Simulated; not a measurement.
# NaAlO3 (Pm-3m) in the unnamed code: convergence with k mesh

Aim: find how far k mesh must go before the results for NaAlO3 settle, at r2SCAN. This setting moves, with any that are tied to it; all else stays.

Program: the unnamed code. These are calculated values, not measurements. Logs are shortened: lines on timing, memory, paths and dates and some standing lists are left out, and cuts for length are marked.

## Step 1: The crystal as given

Symmetry: Pm-3m, No. 221, cubic system. Conventional cell: a = 3.754 Å, b = 3.754 Å, c = 3.754 Å, α = 90.00°, β = 90.00°, γ = 90.00°. Around Al (site symmetry m-3m) lie 6 O at 1.88 Å. Around Na (site symmetry m-3m) lie 12 O at 2.65 Å. O (site symmetry 4/mmm) has 2 Al at 1.88 Å as nearest neighbours.

The cell comes from a database or a generator and needn't be the stable form of this composition.

## Step 2: With k mesh 2 × 2 × 2

The input, input.yaml:

```yaml
crystal:
  lattice:
    - [3.75438, 0.0, 0.0]
    - [0.0, 3.75438, 0.0]
    - [0.0, 0.0, 3.75438]
  atoms:
    - { symbol: Al, position: [0.5, 0.5, 0.5] }
    - { symbol: Na, position: [0.0, 0.0, 0.0] }
    - { symbol: O, position: [0.0, 0.5, 0.5] }
    - { symbol: O, position: [0.5, 0.0, 0.5] }
    - { symbol: O, position: [0.5, 0.5, 0.0] }
hamiltonian:
  xc: r2scan
  pseudopotentials: { kind: paw, source: jth }
kpoints:
  mp_grid: { grid: [2, 2, 2] }
scf:
  occupations: { method: gaussian, width: 0.05 }
output:
  forces: true
  stress: true
  eigenvalues: true
```

Potentials or basis: JTH PAW.

On the command line:

```
dft run input.yaml --threads 2 --pin off --max-ram 5632MiB --backend cpu --events-out ev --progress --plain --runs-dir out
```

Standard output:

```text
Warning: the checks of this Al dataset prove no rule for summing its radial tables, as where they were carried onto another mesh than they were made on, and Gregory's rule is taken, under which a leading mesh point left out moves its sums only by what lay on the interval it spanned. That does not make them correct, and they differ from Quantum ESPRESSO's on this file; a re-export a fraction of a mesh step off can move them. hamiltonian.pseudopotentials.radial_quadrature: simpson_from_first_knot sums it by `pw.x`'s rule; on a PAW file no value gives `pw.x`'s numbers. What more to know: hamiltonian.pseudopotentials.radial_quadrature, in the input reference
Warning: the checks of this Na dataset prove no rule for summing its radial tables, as where they were carried onto another mesh than they were made on, and Gregory's rule is taken, under which a leading mesh point left out moves its sums only by what lay on the interval it spanned. That does not make them correct, and they differ from Quantum ESPRESSO's on this file; a re-export a fraction of a mesh step off can move them. hamiltonian.pseudopotentials.radial_quadrature: simpson_from_first_knot sums it by `pw.x`'s rule; on a PAW file no value gives `pw.x`'s numbers. What more to know: hamiltonian.pseudopotentials.radial_quadrature, in the input reference
Warning: the checks of this O dataset prove no rule for summing its radial tables, as where they were carried onto another mesh than they were made on, and Gregory's rule is taken, under which a leading mesh point left out moves its sums only by what lay on the interval it spanned. That does not make them correct, and they differ from Quantum ESPRESSO's on this file; a re-export a fraction of a mesh step off can move them. hamiltonian.pseudopotentials.radial_quadrature: simpson_from_first_knot sums it by `pw.x`'s rule; on a PAW file no value gives `pw.x`'s numbers. What more to know: hamiltonian.pseudopotentials.radial_quadrature, in the input reference
Warning: RAYON_NUM_THREADS=2 ignored (pool sized by the plan → 2); use --threads N
Engine: dft, aarch64-unknown-linux-gnu
Pseudopotentials: kind: paw
Pseudopotential: Al, paw, valence charge 3, recommended cutoff 570 eV (normal), Al.paw
Pseudopotential: Na, paw, valence charge 9, recommended cutoff 1440 eV (normal), Na.paw
Pseudopotential: O, paw, valence charge 6, recommended cutoff 1380 eV (normal), O.paw
Functional definition: r2SCAN
  parameter k0 = 0.174
  parameter k1 = 0.065
  parameter a1 = 4.9479
  exchange = r2scan_x(k0 = k0, k1 = k1, a1 = a1)
  correlation = r2scan_c
Crystal: 5 atoms, lattice volume = 52.919 Å³
Basis set: ecut = 1440 eV, 6619 PW (Γ), exchange–correlation on 192×192×192 points (64 copies of the dense FFT grid, shifted against one another)
Bands: 20, of which v1, the nominal top of the filled ones, is band 15 counted from 1 (14 counted from 0)
Symmetry: 48 space group operations
Space group: Pm-3m (ITA 221), of the structure as read, at distance tolerance 3.8e-5 Å
k-points: 4 of 8
Non-local potential: Al, projectors of the file, l = 0: 2, l = 1: 2
Non-local potential: Na, projectors of the file, l = 0: 2, l = 1: 2
Non-local potential: O, projectors of the file, l = 0: 2, l = 1: 2
PAW form: soft (Blöchl's): semilocal exchange-correlation on the pseudo side does not see the compensation charge
PAW frozen core: Al, regenerated for the run's functional (the file was generated under x = pbe(κ = 0.804, μ = 0.2195149727645171), c = pbe(β = 0.06672455060314922))
PAW frozen core: Na, regenerated for the run's functional (the file was generated under x = pbe(κ = 0.804, μ = 0.2195149727645171), c = pbe(β = 0.06672455060314922))
PAW frozen core: O, regenerated for the run's functional (the file was generated under x = pbe(κ = 0.804, μ = 0.2195149727645171), c = pbe(β = 0.06672455060314922))
PAW one-centre angular grid: Al, 302 points (default); XC on 160 Gauss nodes
PAW one-centre angular grid: Na, 302 points (default); XC on 160 Gauss nodes
PAW one-centre angular grid: O, 302 points (default); XC on 160 Gauss nodes
Initial density: superposition of atomic densities (chi_scale 0.1, normalization cell, long waves kept (reshape's long-wave potential 0.01 eV rms))
Initial wavefunctions: pseudopotential atomic-orbital guess
Functional: x = r2scan, c = r2scan; τ floored in thin density (d = 2e-4 eV/Å³)
SCF iter   1: F=—  HF=-3737.102495 eV  |F-HF|=—  |Δ(HF+E_count)|=         —  Δρ=8.92e-2  dr2=2.80e0  dr2_τ=2.52e-1  ethr=3.10e-3  ⟨swp⟩=11.0  Hψ=515  notcnv=0
preconditioner: auto → Resta (q_TF=auto, 2.482 Å⁻¹)  ε∞=3.2  [insulator: Δε(μ)=0.114 eV  Ē_g=15.987 eV  σ=0.050 eV  W_gap=0.66  n_scr=18 (ndim 8)  ℏωp=23.9 eV  f_vac=0.001  D(μ)=8.07/eV (n_scr^D=122)  ε∞_Penn≈3.2]
SCF iter   2: F=—  HF=-3736.376280 eV  |F-HF|=—  |Δ(HF+E_count)|=   7.26e-1  Δρ=3.88e-2  dr2=6.77e-1  dr2_τ=8.32e-2  ethr=3.10e-3  ⟨swp⟩=2.2  Hψ=189  notcnv=0  defer=4
SCF iter   3: F=—  HF=-3736.178633 eV  |F-HF|=—  |Δ(HF+E_count)|=   1.98e-1  Δρ=9.43e-3  dr2=5.35e-2  dr2_τ=4.02e-3  ethr=2.26e-3  ⟨swp⟩=2.2  Hψ=149  notcnv=0  defer=4
SCF iter   4: F=—  HF=-3736.162272 eV  |F-HF|=—  |Δ(HF+E_count)|=   1.64e-2  Δρ=2.02e-3  dr2=1.13e-3  dr2_τ=3.81e-4  ethr=1.78e-4  ⟨swp⟩=3.0  Hψ=149  notcnv=0  defer=4
SCF iter   5: F=—  HF=-3736.162947 eV  |F-HF|=—  |Δ(HF+E_count)|=   6.76e-4  Δρ=7.65e-4  dr2=1.97e-4  dr2_τ=8.60e-5  ethr=3.77e-6  ⟨swp⟩=2.0  Hψ=149  notcnv=0  defer=4
SCF iter   6: F=—  HF=-3736.162896 eV  |F-HF|=—  |Δ(HF+E_count)|=   5.12e-5  Δρ=1.04e-4  dr2=3.50e-6  dr2_τ=1.13e-6  ethr=6.57e-7  ⟨swp⟩=2.0  Hψ=118  notcnv=0  defer=4
SCF iter   7: F=—  HF=-3736.162987 eV  |F-HF|=—  |Δ(HF+E_count)|=   9.11e-5  Δρ=1.38e-5  dr2=8.21e-8  dr2_τ=1.70e-8  ethr=3.33e-10  ⟨swp⟩=9.2  Hψ=513  notcnv=0
SCF iter   8: F=-3736.162987 eV  HF=-3736.162987 eV  |F-HF|=8.56e-10  |Δ(HF+E_count)|=   4.83e-8  Δρ=2.02e-6  dr2=1.78e-9  dr2_τ=2.43e-10  ethr=2.74e-10  ⟨swp⟩=2.8  Hψ=299  notcnv=0
SCF 1 converged in 8 iterations: F = -3736.162987 eV  dr2 = 1.78e-9
SCF converged after 8 iterations
Free energy (F): -3736.162987 eV
Harris-Foulkes:  -3736.162987 eV  (|F-HF|=8.56e-10)
Internal energy: -3736.153234 eV  (E = F + TS)
E sigma→0 (E₀):  -3736.158110 eV
Entropy (-TS):   -0.009753 eV (-1.951 meV/atom)
Fermi energy:    3.774086 eV
--- Per-component energies (eV) ---
  E_band       = -254.519071
  E_kinetic    = 892.759192
  E_local      = -1879.431038  (includes V_loc(G=0)·N_el)
  E_nonlocal   = -180.701247
  E_hartree    = 718.059333
  E_xc         = -342.756277
  E_vxc        = -496.205964  (∫ρ·V_xc dr)
  E_paw        = -1160.402829  (= ΣΔE_a)
  E_vpaw       = -64.129333  (= ΣTr[D̂ρ^β])
  E_aug_tail   = -0.000043  (compensation charges beyond the density's cutoff)
  E_vtau       = 37.071304  (kinetic-family band-sum trace: ∫τ·v_τ [+ j·A + Jᵃ·Aᵃ] dr)
  E_ewald      = -1783.495494
  E_core_change = -0.184831  (= ΣΔE_core)
  E_smearing   = -0.009753  (= −TS)
  E_closure    = -0.000000  (closes the sum)
  Σ components = -3736.162987   (vs F -3736.162987, Δ=0.00e0)
--- Forces (eV/Å), atoms counted from 1 ---
  atom   1  Al     0.00000000    -0.00000000     0.00000000
  atom   2  Na    -0.00000000    -0.00000000     0.00000000
  atom   3  O      0.00000000     0.00000000     0.00000000
  atom   4  O     -0.00000000    -0.00000000     0.00000000
  atom   5  O      0.00000000     0.00000000     0.00000000
  max |Σ_I F_I| component: 1.87e-24 eV/Å
--- Stress (GPa, compression-positive) ---
       -7.994367      -0.000000       0.000000
        0.000000      -7.994367       0.000000
        0.000000       0.000000      -7.994367
  P = ⅓ Tr σ = -7.9944 GPa (-79.944 kbar)
--- Band table (eV) ---
  k-point 0: bands = ["-47.1441", "-17.5653", "-17.5653", "-17.5653", "-15.1174", "-12.8493", "-12.8493", "-0.5077", "-0.5077", "-0.5077", "3.4481", "3.4481", "3.4481", "3.7892", "3.7892", "3.7892", "11.3706", "14.0638", "17.6460", "17.6460"]
  k-point 1: bands = ["-47.1435", "-17.6301", "-17.5620", "-17.5620", "-14.3711", "-13.6205", "-12.8168", "-0.0028", "-0.0028", "0.3843", "1.7444", "2.6494", "2.6494", "3.0261", "3.6584", "3.6584", "14.7439", "14.7724", "16.9435", "19.6027"]
  k-point 2: bands = ["-47.1429", "-17.6015", "-17.6015", "-17.5589", "-13.6829", "-13.5231", "-13.5231", "-1.3934", "0.3966", "0.6033", "2.4748", "2.4748", "2.5199", "2.6699", "2.6699", "4.6250", "16.0943", "16.7695", "16.7695", "18.3045"]
  k-point 3: bands = ["-47.1423", "-17.5816", "-17.5816", "-17.5816", "-13.5038", "-13.5038", "-13.5038", "-3.1119", "0.6250", "0.6250", "0.6250", "2.5411", "2.5411", "4.6464", "4.6464", "4.6464", "14.3051", "16.6823", "16.6823", "16.6823"]
```

It took 3.3 s on 2 threads of Arm Neoverse V1, shared host; peak memory 0.8 GiB.

What came out:

```
Free energy            : -3736.1630 eV
Pressure               : -8.0 GPa
Band gap on the k mesh : none (metal or under the smearing width)
```

## Step 3: With k mesh 3 × 3 × 3

input.yaml, as its differences from that of step 2:

```diff
@@ -15,3 +15,3 @@
 kpoints:
-  mp_grid: { grid: [2, 2, 2] }
+  mp_grid: { grid: [3, 3, 3] }
 scf:
```

Potentials or basis: JTH PAW.

On the command line:

```
dft run input.yaml --threads 2 --pin off --max-ram 5632MiB --backend cpu --events-out ev --progress --plain --runs-dir out
```

It took 3.3 s on 2 threads of Arm Neoverse V1, shared host; peak memory 0.8 GiB.

What came out:

```
Free energy            : -3735.8588 eV
Pressure               : -6.0 GPa
Band gap on the k mesh : none (metal or under the smearing width)
```

## Step 4: With k mesh 4 × 4 × 4

input.yaml, as its differences from that of step 3:

```diff
@@ -15,3 +15,3 @@
 kpoints:
-  mp_grid: { grid: [3, 3, 3] }
+  mp_grid: { grid: [4, 4, 4] }
 scf:
```

On the command line:

```
dft run input.yaml --threads 2 --pin off --max-ram 5632MiB --backend cpu --events-out ev --progress --plain --runs-dir out
```

It took 4.9 s on 2 threads of Arm Neoverse V1, shared host; peak memory 0.83 GiB.

Results:

```yaml
Free_energy: -3735.7101 eV
Pressure: -5.3 GPa
Band_gap_on_the_k_mesh: none (metal or under the smearing width)
```

## Step 5: With k mesh 5 × 5 × 5

input.yaml, as its differences from that of step 4:

```diff
@@ -15,3 +15,3 @@
 kpoints:
-  mp_grid: { grid: [4, 4, 4] }
+  mp_grid: { grid: [5, 5, 5] }
 scf:
```

On the command line:

```
dft run input.yaml --threads 2 --pin off --max-ram 5632MiB --backend cpu --events-out ev --progress --plain --runs-dir out
```

Wall time 4.9 s (2 threads of Arm Neoverse V1, shared host); peak memory 0.83 GiB.

What came out:

```yaml
Free_energy: -3735.7192 eV
Pressure: -5.4 GPa
Band_gap_on_the_k_mesh: none (metal or under the smearing width)
```

## Step 6: With k mesh 6 × 6 × 6

input.yaml, as its differences from that of step 5:

```diff
@@ -15,3 +15,3 @@
 kpoints:
-  mp_grid: { grid: [5, 5, 5] }
+  mp_grid: { grid: [6, 6, 6] }
 scf:
```

Potentials or basis: JTH PAW.

On the command line:

```
dft run input.yaml --threads 2 --pin off --max-ram 5632MiB --backend cpu --events-out ev --progress --plain --runs-dir out
```

Run time: 7.5 s. Hardware: 2 threads of Arm Neoverse V1, shared host; peak memory 0.89 GiB.

It converged, with:

| Property | Result |
| --- | --- |
| Free energy | -3735.7853 eV |
| Pressure | -5.8 GPa |
| Band gap on the k mesh | none (metal or under the smearing width) |

## Step 7: With k mesh 8 × 8 × 8

input.yaml, as its differences from that of step 6:

```diff
@@ -15,3 +15,3 @@
 kpoints:
-  mp_grid: { grid: [6, 6, 6] }
+  mp_grid: { grid: [8, 8, 8] }
 scf:
```

On the command line:

```
dft run input.yaml --threads 2 --pin off --max-ram 5632MiB --backend cpu --events-out ev --progress --plain --runs-dir out
```

Wall time 11 s (2 threads of Arm Neoverse V1, shared host); peak memory 0.94 GiB.

The run converged. Its results:

- Free energy: -3735.8032 eV
- Pressure: -5.8 GPa
- Band gap on the k mesh: none (metal or under the smearing width)

## Step 8: With k mesh 10 × 10 × 10

input.yaml, as its differences from that of step 7:

```diff
@@ -15,3 +15,3 @@
 kpoints:
-  mp_grid: { grid: [8, 8, 8] }
+  mp_grid: { grid: [10, 10, 10] }
 scf:
```

On the command line:

```
dft run input.yaml --threads 2 --pin off --max-ram 5632MiB --backend cpu --events-out ev --progress --plain --runs-dir out
```

Run time: 17 s. Hardware: 2 threads of Arm Neoverse V1, shared host; peak memory 1 GiB.

The run converged. Its results:

```yaml
Free_energy: -3735.7929 eV
Pressure: -5.7 GPa
Band_gap_on_the_k_mesh: none (metal or under the smearing width)
```

## Step 9: With k mesh 12 × 12 × 12

input.yaml, as its differences from that of step 8:

```diff
@@ -15,3 +15,3 @@
 kpoints:
-  mp_grid: { grid: [10, 10, 10] }
+  mp_grid: { grid: [12, 12, 12] }
 scf:
```

Potentials or basis: JTH PAW.

On the command line:

```
dft run input.yaml --threads 2 --pin off --max-ram 5632MiB --backend cpu --events-out ev --progress --plain --runs-dir out
```

Run time: 27 s. Hardware: 2 threads of Arm Neoverse V1, shared host; peak memory 1.1 GiB.

Results (log left out):

```
Free energy            : -3735.8095 eV
Pressure               : -5.8 GPa
Band gap on the k mesh : none (metal or under the smearing width)
```

## Step 10: Summary

```
      k mesh  energy less the tightest run, at zero smearing (meV/atom)  pressure (GPa)  SCF cycles  CPU time (s)  peak memory (GiB)
   2 × 2 × 2                                                     -69.91           -7.99           8           6.4                0.8
   3 × 3 × 3                                                      -7.93           -5.95           9           6.5                0.8
   4 × 4 × 4                                                      21.67           -5.26           9           9.5               0.83
   5 × 5 × 5                                                      20.09           -5.38           9           9.5               0.83
   6 × 6 × 6                                                       5.88           -5.75           9            15               0.89
   8 × 8 × 8                                                       1.83           -5.76           9            23               0.94
10 × 10 × 10                                                       4.26           -5.73           9            34                  1
12 × 12 × 12                                                       0.00           -5.84           8            53                1.1
```

Not settled before the last step: the energy (to 1 meV/atom), the pressure (to 0.1 GPa). Meshes of other sizes hit other points, so gaps and Fermi surfaces needn't settle smoothly. The tightest run that finished is the yardstick and may itself not be fully converged.
